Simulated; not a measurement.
# YCo2Si2: relaxation and properties, part 3 of 3

The task, for YCo2Si2: relax cell and atoms and compute bands, density of states and charges.

DFT PBE, scalar-relativistic, plane waves, PAW. Earlier steps stand in the parts before.

### Step 4. Bands, states and charges

File input.yaml:

```yaml
crystal:
  lattice:
    - [-1.9379380236, 1.9379380236, 4.8844672002]
    - [1.9379380236, -1.9379380236, 4.8844672002]
    - [1.9379380236, 1.9379380236, -4.8844672002]
  atoms:
    - { symbol: "Y", position: [0.0, 0.0, 0.0] }
    - { symbol: Co, position: [0.75, 0.25, 0.5] }
    - { symbol: Co, position: [0.25, 0.75, 0.5] }
    - { symbol: Si, position: [0.6285596562, 0.6285596562, 0.0] }
    - { symbol: Si, position: [0.3714403438, 0.3714403438, 0.0] }
basis:
  ecutwfc: 420
kpoints:
  mp_grid: { grid: [14, 14, 14] }
  band_path:
    path:
      - [[0.0, 0.0, 0.0], [0.0, 0.0, 0.5], [0.25, 0.25, 0.25], [0.0, 0.5, 0.0], [0.0, 0.0, 0.0], [0.5, 0.5, -0.5], [0.28935368, 0.71064632, -0.28935368]]
      - [[-0.28935368, 0.28935368, 0.28935368], [0.0, 0.0, 0.0]]
      - [[0.0, 0.0, 0.5], [-0.07870737, 0.07870737, 0.5]]
      - [[0.5, 0.5, -0.07870737], [0.5, 0.5, -0.5]]
    npoints: 14
hamiltonian:
  xc: pbe
scf:
  occupations: { method: gaussian, width: 0.1 }
output:
  forces: true
  stress: true
  eigenvalues: true
  populations: true
  dos: { projected: true, de: 0.02, nscf_kmesh: { grid: [21, 21, 21] } }
  bader: true
```

The program printed:

```text
basis.fft_grid_basis auto: the FFT boxes are laid along the combinations [[1, 0, 1], [0, 1, 1], [0, 0, 1]] of the cell's own vectors, 3.876, 3.876 and 5.601 Å long. The dense box has 27×27×40 points. Along the cell's own vectors, as sized, it would have 40×40×40, 2.19 times as many. Of the 16 symmetry operations that the crystal satisfies within crystal.symmetry.tolerance (time reversal apart; of a slab, those that keep its plane) the dense box along the cell's own vectors carries 16, and the one as laid loses 12 of those. basis.fft_grid_basis: typed keeps the cell's own vectors: state it where this run's energies or levels are differenced outside the engine with another run's, or held beside a run that keeps those vectors.
Engine: dft, x86_64-unknown-linux-gnu
Pseudopotentials: kind: paw
Pseudopotential: Y, paw, valence charge 11, recommended cutoff 420 eV (normal), Y.paw
Pseudopotential: Co, paw, valence charge 17, recommended cutoff 420 eV (normal), Co.paw
Pseudopotential: Si, paw, valence charge 4, recommended cutoff 420 eV (normal), Si.paw
Functional definition: PBE
  parameter kappa = 0.804
  parameter beta = 0.06672455060314922
  exchange = pbe_x(kappa = kappa, mu = beta*pi^2/3)
  correlation = pbe_c(beta = beta)
Crystal: 5 atoms, lattice volume = 73.376 Å³
Basis set: ecut = 420 eV, 1453 PW (Γ), FFT grids on a1+a3, a2+a3, a3, exchange–correlation on 54×54×80 points (8 copies of the dense FFT grid, shifted against one another)
Bands: 32, of which v1, the nominal top of the filled ones, is band 27 counted from 1 (26 counted from 0)
Symmetry: 16 space group operations
Space group: I4/mmm (ITA 139), of the structure as read, at distance tolerance 4.2e-5 Å
k-points: 244 of 2744
Non-local potential: Y, projectors of the file, l = 0: 3, l = 1: 2, l = 2: 2, l = 3: 1
Non-local potential: Co, projectors of the file, l = 0: 3, l = 1: 2, l = 2: 3, l = 3: 1
Non-local potential: Si, projectors of the file, l = 0: 2, l = 1: 2, l = 2: 2
PAW form: soft (Blöchl's): semilocal exchange-correlation on the pseudo side does not see the compensation charge
PAW one-centre angular grid: Y, 590 points (default); XC on 64 Gauss nodes
PAW one-centre angular grid: Co, 590 points (default); XC on 64 Gauss nodes
PAW one-centre angular grid: Si, 110 points (default); XC on 64 Gauss nodes
Initial density: superposition of atomic densities (neutral atoms: chi_scale 0, normalization atom), corrected by the library's trained network
Initial wavefunctions: pseudopotential atomic-orbital guess
Functional: x = pbe(κ = 0.804, μ = 0.2195149727645171), c = pbe(β = 0.06672455060314922)
SCF iter   1: F=—  HF=-15376.760909 eV  |F-HF|=—  |Δ(HF+E_count)|=         —  Δρ=3.32e-3  dr2=6.73e-3  ethr=1.77e-3  ⟨swp⟩=5.6  Hψ=31470  notcnv=0
preconditioner: auto → Kerker (q_TF=auto, 2.584 Å⁻¹)  [metal: Δε(μ)=0.010 eV  Ē_g=8.747 eV  σ=0.100 eV  W_gap=0.06  n_scr=24 (ndim 8)  ℏωp=25.6 eV  f_vac=0.000  D(μ)=2.92/eV (n_scr^D=32)]
SCF iter   2: F=—  HF=-15376.760590 eV  |F-HF|=—  |Δ(HF+E_count)|=   3.19e-4  Δρ=1.57e-3  dr2=3.02e-3  ethr=1.27e-5  ⟨swp⟩=2.1  Hψ=11170  notcnv=0
SCF iter   3: F=—  HF=-15376.760170 eV  |F-HF|=—  |Δ(HF+E_count)|=   4.20e-4  Δρ=5.15e-4  dr2=3.37e-4  ethr=5.69e-6  ⟨swp⟩=1.2  Hψ=7835  notcnv=0
SCF iter   4: F=—  HF=-15376.760090 eV  |F-HF|=—  |Δ(HF+E_count)|=   7.93e-5  Δρ=1.96e-4  dr2=6.04e-5  ethr=6.37e-7  ⟨swp⟩=2.0  Hψ=10791  notcnv=0
SCF iter   5: F=—  HF=-15376.760088 eV  |F-HF|=—  |Δ(HF+E_count)|=   1.82e-6  Δρ=9.07e-5  dr2=4.82e-6  ethr=1.14e-7  ⟨swp⟩=2.1  Hψ=10624  notcnv=0
SCF iter   6: F=—  HF=-15376.760088 eV  |F-HF|=—  |Δ(HF+E_count)|=   2.27e-7  Δρ=1.93e-5  dr2=2.06e-7  ethr=9.10e-9  ⟨swp⟩=2.5  Hψ=11105  notcnv=0
SCF iter   7: F=-15376.760088 eV  HF=-15376.760088 eV  |F-HF|=1.17e-8  |Δ(HF+E_count)|=   2.68e-9  Δρ=5.74e-6  dr2=1.55e-8  ethr=1.89e-10  ⟨swp⟩=6.3  Hψ=30459  notcnv=0
SCF 1 converged in 7 iterations: F = -15376.760088 eV  dr2 = 1.55e-8
NSCF: frozen V_eff on 130 k-points
NSCF: frozen V_eff on 726 k-points
```

Run time: 2.4 min. Hardware: 1 thread of an x86-64 CPU, shared host.

Time ran out before the run ended; nothing from it is used below.

### Step 5. Summary of results

This closing draws on all 3 parts. Changes of volume or cell count from the first structure of part 1.

```
                                                               quantity                                                                      value
                                            relaxed cell (conventional)  a = 3.876 Å, b = 3.876 Å, c = 9.769 Å, α = 90.00°, β = 90.00°, γ = 90.00°
                                                   space group (0.01 Å)                                                           I4/mmm (No. 139)
                                                                 volume                                                              14.68 Å³/atom
formation energy (elements from runs with the same settings, not shown)                                                              -0.83 eV/atom
```

**Reading.** The relaxed volume is 1.7 % larger than at the start. A spin-polarised run here lost its starting moments, which speaks against magnetism, though one start doesn't rule it out.
